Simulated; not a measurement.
# TiO: magnetic order and moments

The task, for TiO: test the held total moment.

Computed with an electronic-structure code (DFT r2SCAN, scalar-relativistic, plane waves, PAW, unless a step's input says otherwise).

1 further run of the same task is left out (set aside as unsound or not needed). Runs told in other sessions of the task aren't counted.

## (1) The starting structure

Symmetry: Pm-3m, No. 221, cubic system. Conventional cell: a = 4.087 Å, b = 4.087 Å, c = 4.087 Å, α = 90.00°, β = 90.00°, γ = 90.00°. Ti (site symmetry 4/mmm) is surrounded by 4 O at 2.04 Å. O (site symmetry 4/mmm) is surrounded by 4 Ti at 2.04 Å.

Structure file:

```
CELL_PARAMETERS angstrom
4.08667 0.00000 0.00000
0.00000 4.08667 0.00000
0.00000 0.00000 4.08667
ATOMIC_POSITIONS crystal
Ti 0.50000 0.50000 0.00000
Ti 0.00000 0.50000 0.50000
Ti 0.50000 0.00000 0.50000
O 0.00000 0.50000 0.00000
O 0.50000 0.00000 0.00000
O 0.00000 0.00000 0.50000
```

Source of the structure: the Materials Project (structure only). It is taken as it stands there.

## (2) The base run, which the others are set against

Input file input.yaml:

```yaml
crystal:
  lattice:
    - [4.086668, 0.0, 0.0]
    - [0.0, 4.086668, 0.0]
    - [0.0, 0.0, 4.086668]
  atoms:
    - { symbol: Ti, position: [0.5, 0.5, 0.0], spin: 0.22 }
    - { symbol: Ti, position: [0.0, 0.5, 0.5], spin: 0.22 }
    - { symbol: Ti, position: [0.5, 0.0, 0.5], spin: 0.22 }
    - { symbol: O, position: [0.0, 0.5, 0.0] }
    - { symbol: O, position: [0.5, 0.0, 0.0] }
    - { symbol: O, position: [0.0, 0.0, 0.5] }
basis:
  ecutwfc: 500
kpoints:
  mp_grid: { grid: [10, 10, 10] }
hamiltonian:
  xc: r2scan
scf:
  occupations: { method: gaussian, width: 0.1 }
output:
  forces: true
  stress: true
  eigenvalues: true
  populations: true
  write_density: true
  write_potential: true
  elf: true
  volumetric_format: npy
magnetization:
  spin_polarized: true
```

Its results, from an earlier run: -1537.8417 eV/atom at zero smearing, pressure -4.34 GPa, largest force 0.000 eV/Å, no gap on the mesh, site moments Ti +0.26 (×3) μB, in 20 SCF cycles and 2.3 min.

## (3) Held total moment: 0 μB

Input file input.yaml:

```yaml
crystal:
  lattice:
    - [4.086668, 0.0, 0.0]
    - [0.0, 4.086668, 0.0]
    - [0.0, 0.0, 4.086668]
  atoms:
    - { symbol: Ti, position: [0.5, 0.5, 0.0] }
    - { symbol: Ti, position: [0.0, 0.5, 0.5] }
    - { symbol: Ti, position: [0.5, 0.0, 0.5] }
    - { symbol: O, position: [0.0, 0.5, 0.0] }
    - { symbol: O, position: [0.5, 0.0, 0.0] }
    - { symbol: O, position: [0.0, 0.0, 0.5] }
basis:
  ecutwfc: 500
kpoints:
  mp_grid: { grid: [10, 10, 10] }
hamiltonian:
  xc: r2scan
scf:
  occupations: { method: gaussian, width: 0.1 }
  lower_state_search: "off"
output:
  forces: true
  stress: true
  eigenvalues: true
magnetization:
  spin_polarized: true
  initial_magnetization: 0.0
  spin_locking: { lock_magnetization: hard }
```

Started as:

```sh
$ dft run input.yaml --threads 1 --pin off --max-ram 2560MiB --backend cpu --events-out ev --progress --plain --runs-dir out
```

The program printed, shortened:

```text
Warning: output.stress: scf.convergence.dr2_threshold = 1e-7 eV (the SCF's general default) is looser than the 6e-10 eV advised for a printed stress (1e-10 eV for each atom of the cell: 6). What an SCF threshold leaves in a stress goes as its square root, and in the free energy as the [...]
Warning: RAYON_NUM_THREADS=1 ignored (pool sized by the plan → 1); use --threads N
[...]
Pseudopotentials: kind: paw
Pseudopotential: Ti, paw, valence charge 12, recommended cutoff 500 eV (meta_gga), Ti.paw
Pseudopotential: O, paw, valence charge 6, recommended cutoff 500 eV (meta_gga), O.paw
Functional definition: r2SCAN
[...]
Crystal: 6 atoms, lattice volume = 68.251 Å³
Basis set: ecut = 500 eV, 1743 PW (Γ), exchange–correlation on 120×120×120 points (64 copies of the dense FFT grid, shifted against one another)
Bands: 33, of which v1, the nominal top of the filled ones, is band 27 counted from 1 (26 counted from 0)
Symmetry: 48 space group operations
Space group: Pm-3m (ITA 221), of the structure as read, at distance tolerance 4.1e-5 Å
k-points: 56 of 1000
[...]
SCF iter   1: F=—  HF=-9227.863130 eV  |F-HF|=—  |Δ(HF+E_count)|=         —  Δρ=4.12e-2 (↑4.12e-2 ↓4.12e-2)  dr2=6.23e0  dr2_τ=2.65e-2  dr2_m=0.00e0  M=0.000 μB ∫|m|=0.000 μB  β_m=0.30  ethr=3.10e-3  ⟨swp⟩=5.1  Hψ=7460  notcnv=0
[...]
spin=Collinear: Kerker preconditioning applied to the charge; magnetization (m = ρ↑ − ρ↓) channel mixes plain (no charge-response kernel on spin).
[...]
SCF iter   9: F=-9227.043614 eV  HF=-9227.043614 eV  |F-HF|=1.29e-8  |Δ(HF+E_count)|=   6.35e-7  Δρ=6.14e-6 (↑6.14e-6 ↓6.14e-6)  dr2=7.87e-8  dr2_τ=2.57e-9  dr2_m=0.00e0  M=0.000 μB ∫|m|=0.000 μB  ethr=1.85e-10  ⟨swp⟩=8.8  Hψ=8300  notcnv=0
[...]
SCF converged after 9 iterations
Stability checked in part: among states of this total moment the steps that led to this state did not find it unstable. No probe was made; neither looks for a lower state of another moment (fixed_total_moment; see scf.lower_state_search)
Magnetization: 0.0000 μB (27.0000 up, 27.0000 down)
Absolute magnetization: 0.0000 μB (∫|ρ↑−ρ↓|)
Spin contamination: 0.0000 ħ² per cell (⟨S²⟩ above its minimum at these occupations)
Per-site moments (μB) at R_I (Å): [(0.0, 0.8428752750000001), (0.0, 0.8428752750000001), (0.0, 0.8428752750000001), (0.0, 0.8428752750000001), (0.0, 0.8428752750000001), (0.0, 0.8428752750000001)]
Free energy (F): -9227.043614 eV
[...]
E sigma→0 (E₀):  -9227.030412 eV
Entropy (-TS):   -0.026405 eV (-4.401 meV/atom)
Fermi energy:    12.879198 (↑ 12.879198, ↓ 12.879198) eV
[...]
--- Forces (eV/Å), atoms counted from 1 ---
  atom   1  Ti     0.00000000    -0.00000000     0.00000000
  atom   2  Ti     0.00000000     0.00000000    -0.00000000
  atom   3  Ti     0.00000000    -0.00000000    -0.00000000
  atom   4  O      0.00000000     0.00000000    -0.00000000
  atom   5  O     -0.00000000    -0.00000000    -0.00000000
  atom   6  O      0.00000000    -0.00000000     0.00000000
[...]
--- Stress (GPa, compression-positive) ---
       -4.790777      -0.000000       0.000000
       -0.000000      -4.790777       0.000000
        0.000000       0.000000      -4.790777
  P = ⅓ Tr σ = -4.7908 GPa (-47.908 kbar)
--- Band table (eV; the first three rows and the last of 112) ---
[...]
```

Wall time 29 s (1 thread of Intel Xeon at 2.50GHz (Skylake/Cascade Lake), shared host); peak memory 0.62 GiB.

Read-out: -1537.8384 eV/atom at zero smearing, pressure -4.79 GPa and no gap on the mesh. The log warns that no starting moments were given.

## (4) Held total moment: 0.25 μB

input.yaml: that of step 3 with these lines changed.

```diff
@@ -27,3 +27,3 @@
   spin_polarized: true
-  initial_magnetization: 0.0
+  initial_magnetization: 0.25
   spin_locking: { lock_magnetization: hard }
```

Started as:

```sh
$ dft run input.yaml --threads 1 --pin off --max-ram 2560MiB --backend cpu --events-out ev --progress --plain --runs-dir out
```

The program printed, shortened:

```text
Warning: This run holds its total moment fixed (magnetization.spin_locking.lock_magnetization: hard) and mixes its density by anderson or broyden (scf.mixing.algorithm, typed or taken by auto). Slabs with a fixed moment have converged under broyden above another state at the same moment, [...]
Warning: output.stress: scf.convergence.dr2_threshold = 1e-7 eV (the SCF's general default) is looser than the 6e-10 eV advised for a printed stress (1e-10 eV for each atom of the cell: 6). What an SCF threshold leaves in a stress goes as its square root, and in the free energy as the [...]
Warning: RAYON_NUM_THREADS=1 ignored (pool sized by the plan → 1); use --threads N
[...]
[... 4 set-up lines as earlier in the session ...]
[...]
Crystal: 6 atoms, lattice volume = 68.251 Å³
Basis set: ecut = 500 eV, 1743 PW (Γ), exchange–correlation on 120×120×120 points (64 copies of the dense FFT grid, shifted against one another)
[...]
SCF converged after 16 iterations
Magnetization: 0.2500 μB (27.1250 up, 26.8750 down)
Absolute magnetization: 0.2540 μB (∫|ρ↑−ρ↓|, with the PAW one-centre terms)
Spin contamination: 0.0002 ħ² per cell (⟨S²⟩ above its minimum at these occupations)
Per-site moments (μB) at R_I (Å): [(0.04733235836254559, 0.8428752750000001), (0.047332358362545776, 0.8428752750000001), (0.04733235836254548, 0.8428752750000001), (0.000523510912587853, 0.8428752750000001), (0.0005235109125877275, 0.8428752750000001), (0.0005235109125878181, 0.8428752750000001)]
Free energy (F): -9227.044625 eV
[...]
E sigma→0 (E₀):  -9227.031766 eV
Entropy (-TS):   -0.025719 eV (-4.287 meV/atom)
Fermi energy:    12.879107 (↑ 12.871291, ↓ 12.886923) eV
[...]
--- Forces (eV/Å), atoms counted from 1 ---
  atom   1  Ti     0.00000000     0.00000000    -0.00000000
  atom   2  Ti     0.00000000    -0.00000000    -0.00000000
  atom   3  Ti    -0.00000000    -0.00000000     0.00000000
  atom   4  O      0.00000000    -0.00000000     0.00000000
  atom   5  O      0.00000000    -0.00000000    -0.00000000
  atom   6  O      0.00000000     0.00000000    -0.00000000
[...]
--- Stress (GPa, compression-positive) ---
       -4.770878      -0.000000       0.000000
       -0.000000      -4.770878       0.000000
       -0.000000       0.000000      -4.770878
  P = ⅓ Tr σ = -4.7709 GPa (-47.709 kbar)
--- Band table (eV; the first three rows and the last of 112) ---
[...]
```

Wall time 88 s (1 thread of Intel Xeon at 2.50GHz (Skylake/Cascade Lake), shared host); peak memory 0.64 GiB.

This run gives -1537.8386 eV/atom at zero smearing, pressure -4.77 GPa and no gap on the mesh. The log warns that the state wasn't tested for a lower one.

## (5) Held total moment set to 0.5 μB

input.yaml: that of step 4 with these lines changed.

```diff
@@ -27,3 +27,3 @@
   spin_polarized: true
-  initial_magnetization: 0.25
+  initial_magnetization: 0.5
   spin_locking: { lock_magnetization: hard }
```

Started as:

```sh
$ dft run input.yaml --threads 1 --pin off --max-ram 2560MiB --backend cpu --events-out ev --progress --plain --runs-dir out
```

The program printed, shortened:

```text
Warning: This run holds its total moment fixed (magnetization.spin_locking.lock_magnetization: hard) and mixes its density by anderson or broyden (scf.mixing.algorithm, typed or taken by auto). Slabs with a fixed moment have converged under broyden above another state at the same moment, [...]
Warning: output.stress: scf.convergence.dr2_threshold = 1e-7 eV (the SCF's general default) is looser than the 6e-10 eV advised for a printed stress (1e-10 eV for each atom of the cell: 6). What an SCF threshold leaves in a stress goes as its square root, and in the free energy as the [...]
Warning: RAYON_NUM_THREADS=1 ignored (pool sized by the plan → 1); use --threads N
[...]
[... 4 set-up lines as earlier in the session ...]
[...]
Crystal: 6 atoms, lattice volume = 68.251 Å³
Basis set: ecut = 500 eV, 1743 PW (Γ), exchange–correlation on 120×120×120 points (64 copies of the dense FFT grid, shifted against one another)
[...]
SCF converged after 17 iterations
Magnetization: 0.5000 μB (27.2500 up, 26.7500 down)
Absolute magnetization: 0.5080 μB (∫|ρ↑−ρ↓|, with the PAW one-centre terms)
Spin contamination: 0.0005 ħ² per cell (⟨S²⟩ above its minimum at these occupations)
Per-site moments (μB) at R_I (Å): [(0.09444350634135625, 0.8428752750000001), (0.09444350634135626, 0.8428752750000001), (0.09444350634135659, 0.8428752750000001), (0.0010130011426845835, 0.8428752750000001), (0.001013001142684703, 0.8428752750000001), (0.0010130011426847465, 0.8428752750000001)]
Free energy (F): -9227.047318 eV
[...]
E sigma→0 (E₀):  -9227.034953 eV
Entropy (-TS):   -0.024730 eV (-4.122 meV/atom)
Fermi energy:    12.878804 (↑ 12.865498, ↓ 12.892110) eV
[...]
--- Forces (eV/Å), atoms counted from 1 ---
  atom   1  Ti     0.00000000    -0.00000000    -0.00000000
  atom   2  Ti     0.00000000     0.00000000     0.00000000
  atom   3  Ti     0.00000000    -0.00000000     0.00000000
  atom   4  O      0.00000000    -0.00000000    -0.00000000
  atom   5  O      0.00000000    -0.00000000     0.00000000
  atom   6  O      0.00000000     0.00000000    -0.00000000
[...]
--- Stress (GPa, compression-positive) ---
       -4.714441       0.000000       0.000000
        0.000000      -4.714441       0.000000
        0.000000       0.000000      -4.714441
  P = ⅓ Tr σ = -4.7144 GPa (-47.144 kbar)
--- Band table (eV; the first three rows and the last of 112) ---
[...]
```

Wall time 91 s (1 thread of Intel Xeon at 2.50GHz (Skylake/Cascade Lake), shared host); peak memory 0.64 GiB.

Result: -1537.8392 eV/atom at zero smearing, pressure -4.71 GPa and no gap on the mesh. Site moments in spheres: Ti +0.09 (×3) μB; cell moment 0.50 μB. The log warns that the state wasn't tested for a lower one.

## (6) Held total moment set to 0.75 μB

input.yaml: that of step 5 with these lines changed.

```diff
@@ -27,3 +27,3 @@
   spin_polarized: true
-  initial_magnetization: 0.5
+  initial_magnetization: 0.75
   spin_locking: { lock_magnetization: hard }
```

Started as:

```sh
$ dft run input.yaml --threads 1 --pin off --max-ram 2560MiB --backend cpu --events-out ev --progress --plain --runs-dir out
```

The program printed, shortened:

```text
Warning: This run holds its total moment fixed (magnetization.spin_locking.lock_magnetization: hard) and mixes its density by anderson or broyden (scf.mixing.algorithm, typed or taken by auto). Slabs with a fixed moment have converged under broyden above another state at the same moment, [...]
Warning: output.stress: scf.convergence.dr2_threshold = 1e-7 eV (the SCF's general default) is looser than the 6e-10 eV advised for a printed stress (1e-10 eV for each atom of the cell: 6). What an SCF threshold leaves in a stress goes as its square root, and in the free energy as the [...]
Warning: RAYON_NUM_THREADS=1 ignored (pool sized by the plan → 1); use --threads N
[...]
[... 4 set-up lines as earlier in the session ...]
[...]
Crystal: 6 atoms, lattice volume = 68.251 Å³
Basis set: ecut = 500 eV, 1743 PW (Γ), exchange–correlation on 120×120×120 points (64 copies of the dense FFT grid, shifted against one another)
[...]
SCF converged after 16 iterations
Magnetization: 0.7500 μB (27.3750 up, 26.6250 down)
Absolute magnetization: 0.7618 μB (∫|ρ↑−ρ↓|, with the PAW one-centre terms)
Spin contamination: 0.0011 ħ² per cell (⟨S²⟩ above its minimum at these occupations)
Per-site moments (μB) at R_I (Å): [(0.14114753994141582, 0.8428752750000001), (0.14114753994141593, 0.8428752750000001), (0.14114753994141574, 0.8428752750000001), (0.0014349125982832322, 0.8428752750000001), (0.0014349125982833844, 0.8428752750000001), (0.0014349125982834245, 0.8428752750000001)]
Free energy (F): -9227.051114 eV
[...]
E sigma→0 (E₀):  -9227.039151 eV
Entropy (-TS):   -0.023927 eV (-3.988 meV/atom)
Fermi energy:    12.877991 (↑ 12.861259, ↓ 12.894724) eV
[...]
--- Forces (eV/Å), atoms counted from 1 ---
  atom   1  Ti     0.00000000    -0.00000000     0.00000000
  atom   2  Ti     0.00000000     0.00000000     0.00000000
  atom   3  Ti    -0.00000000    -0.00000000     0.00000000
  atom   4  O      0.00000000    -0.00000000     0.00000000
  atom   5  O      0.00000000    -0.00000000    -0.00000000
  atom   6  O      0.00000000     0.00000000     0.00000000
[...]
--- Stress (GPa, compression-positive) ---
       -4.637253       0.000000       0.000000
        0.000000      -4.637253       0.000000
        0.000000       0.000000      -4.637253
  P = ⅓ Tr σ = -4.6373 GPa (-46.373 kbar)
--- Band table (eV; the first three rows and the last of 112) ---
[...]
```

Run time: 81 s. Hardware: 1 thread of Intel Xeon at 2.50GHz (Skylake/Cascade Lake), shared host; peak memory 0.64 GiB.

This run gives -1537.8399 eV/atom at zero smearing, pressure -4.64 GPa and no gap on the mesh. Site moments in spheres: Ti +0.14 (×3) μB; cell moment 0.75 μB. The log warns that the state wasn't tested for a lower one.

## (7) Held total moment: 1 μB

input.yaml: that of step 6 with these lines changed.

```diff
@@ -27,3 +27,3 @@
   spin_polarized: true
-  initial_magnetization: 0.75
+  initial_magnetization: 1.0
   spin_locking: { lock_magnetization: hard }
```

Started as:

```sh
$ dft run input.yaml --threads 1 --pin off --max-ram 2560MiB --backend cpu --events-out ev --progress --plain --runs-dir out
```

The program printed, shortened:

```text
Warning: This run holds its total moment fixed (magnetization.spin_locking.lock_magnetization: hard) and mixes its density by anderson or broyden (scf.mixing.algorithm, typed or taken by auto). Slabs with a fixed moment have converged under broyden above another state at the same moment, [...]
Warning: output.stress: scf.convergence.dr2_threshold = 1e-7 eV (the SCF's general default) is looser than the 6e-10 eV advised for a printed stress (1e-10 eV for each atom of the cell: 6). What an SCF threshold leaves in a stress goes as its square root, and in the free energy as the [...]
Warning: RAYON_NUM_THREADS=1 ignored (pool sized by the plan → 1); use --threads N
[...]
[... 4 set-up lines as earlier in the session ...]
[...]
Crystal: 6 atoms, lattice volume = 68.251 Å³
Basis set: ecut = 500 eV, 1743 PW (Γ), exchange–correlation on 120×120×120 points (64 copies of the dense FFT grid, shifted against one another)
[...]
SCF converged after 15 iterations
Magnetization: 1.0000 μB (27.5000 up, 26.5000 down)
Absolute magnetization: 1.0155 μB (∫|ρ↑−ρ↓|, with the PAW one-centre terms)
Spin contamination: 0.0018 ħ² per cell (⟨S²⟩ above its minimum at these occupations)
Per-site moments (μB) at R_I (Å): [(0.18766796352492776, 0.8428752750000001), (0.187667963524928, 0.8428752750000001), (0.18766796352492843, 0.8428752750000001), (0.0018383934041517004, 0.8428752750000001), (0.0018383934041513311, 0.8428752750000001), (0.0018383934041514968, 0.8428752750000001)]
Free energy (F): -9227.055366 eV
[...]
E sigma→0 (E₀):  -9227.044497 eV
Entropy (-TS):   -0.021738 eV (-3.623 meV/atom)
Fermi energy:    12.874372 (↑ 12.858192, ↓ 12.890552) eV
[...]
--- Forces (eV/Å), atoms counted from 1 ---
  atom   1  Ti     0.00000000    -0.00000000    -0.00000000
  atom   2  Ti     0.00000000     0.00000000     0.00000000
  atom   3  Ti    -0.00000000    -0.00000000     0.00000000
  atom   4  O      0.00000000     0.00000000    -0.00000000
  atom   5  O      0.00000000    -0.00000000     0.00000000
  atom   6  O      0.00000000    -0.00000000     0.00000000
[...]
--- Stress (GPa, compression-positive) ---
       -4.546473      -0.000000       0.000000
       -0.000000      -4.546473       0.000000
        0.000000       0.000000      -4.546473
  P = ⅓ Tr σ = -4.5465 GPa (-45.465 kbar)
--- Band table (eV; the first three rows and the last of 112) ---
[...]
```

Run time: 71 s. Hardware: 1 thread of Intel Xeon at 2.50GHz (Skylake/Cascade Lake), shared host; peak memory 0.64 GiB.

Read-out: -1537.8407 eV/atom at zero smearing, pressure -4.55 GPa and no gap on the mesh. Site moments in spheres: Ti +0.19 (×3) μB; cell moment 1.00 μB. The log warns that the state wasn't tested for a lower one.

## (8) Held total moment set to 1.25 μB

input.yaml: that of step 7 with these lines changed.

```diff
@@ -27,3 +27,3 @@
   spin_polarized: true
-  initial_magnetization: 1.0
+  initial_magnetization: 1.25
   spin_locking: { lock_magnetization: hard }
```

Started as:

```sh
$ dft run input.yaml --threads 1 --pin off --max-ram 2560MiB --backend cpu --events-out ev --progress --plain --runs-dir out
```

The program printed, shortened:

```text
Warning: This run holds its total moment fixed (magnetization.spin_locking.lock_magnetization: hard) and mixes its density by anderson or broyden (scf.mixing.algorithm, typed or taken by auto). Slabs with a fixed moment have converged under broyden above another state at the same moment, [...]
Warning: output.stress: scf.convergence.dr2_threshold = 1e-7 eV (the SCF's general default) is looser than the 6e-10 eV advised for a printed stress (1e-10 eV for each atom of the cell: 6). What an SCF threshold leaves in a stress goes as its square root, and in the free energy as the [...]
Warning: RAYON_NUM_THREADS=1 ignored (pool sized by the plan → 1); use --threads N
[...]
[... 4 set-up lines as earlier in the session ...]
[...]
Crystal: 6 atoms, lattice volume = 68.251 Å³
Basis set: ecut = 500 eV, 1743 PW (Γ), exchange–correlation on 120×120×120 points (64 copies of the dense FFT grid, shifted against one another)
[...]
SCF converged after 15 iterations
Magnetization: 1.2500 μB (27.6250 up, 26.3750 down)
Absolute magnetization: 1.2691 μB (∫|ρ↑−ρ↓|, with the PAW one-centre terms)
Spin contamination: 0.0027 ħ² per cell (⟨S²⟩ above its minimum at these occupations)
Per-site moments (μB) at R_I (Å): [(0.2345800234408263, 0.8428752750000001), (0.23458002344082615, 0.8428752750000001), (0.23458002344082665, 0.8428752750000001), (0.0023274719013329907, 0.8428752750000001), (0.0023274719013334144, 0.8428752750000001), (0.002327471901333458, 0.8428752750000001)]
Free energy (F): -9227.058490 eV
[...]
E sigma→0 (E₀):  -9227.049061 eV
Entropy (-TS):   -0.018859 eV (-3.143 meV/atom)
Fermi energy:    12.868507 (↑ 12.861103, ↓ 12.875912) eV
[...]
--- Forces (eV/Å), atoms counted from 1 ---
  atom   1  Ti     0.00000000    -0.00000000     0.00000000
  atom   2  Ti     0.00000000    -0.00000000     0.00000000
  atom   3  Ti     0.00000000    -0.00000000     0.00000000
  atom   4  O      0.00000000     0.00000000    -0.00000000
  atom   5  O     -0.00000000    -0.00000000    -0.00000000
  atom   6  O      0.00000000     0.00000000     0.00000000
[...]
--- Stress (GPa, compression-positive) ---
       -4.415548       0.000000       0.000000
        0.000000      -4.415548       0.000000
        0.000000       0.000000      -4.415548
  P = ⅓ Tr σ = -4.4155 GPa (-44.155 kbar)
--- Band table (eV; the first three rows and the last of 112) ---
[...]
```

Run time: 76 s. Hardware: 1 thread of Intel Xeon at 2.50GHz (Skylake/Cascade Lake), shared host; peak memory 0.64 GiB.

Result: -1537.8415 eV/atom at zero smearing, pressure -4.42 GPa and no gap on the mesh. Site moments in spheres: Ti +0.23 (×3) μB; cell moment 1.25 μB. The log warns that the state wasn't tested for a lower one.

[end of part 1 of 2]
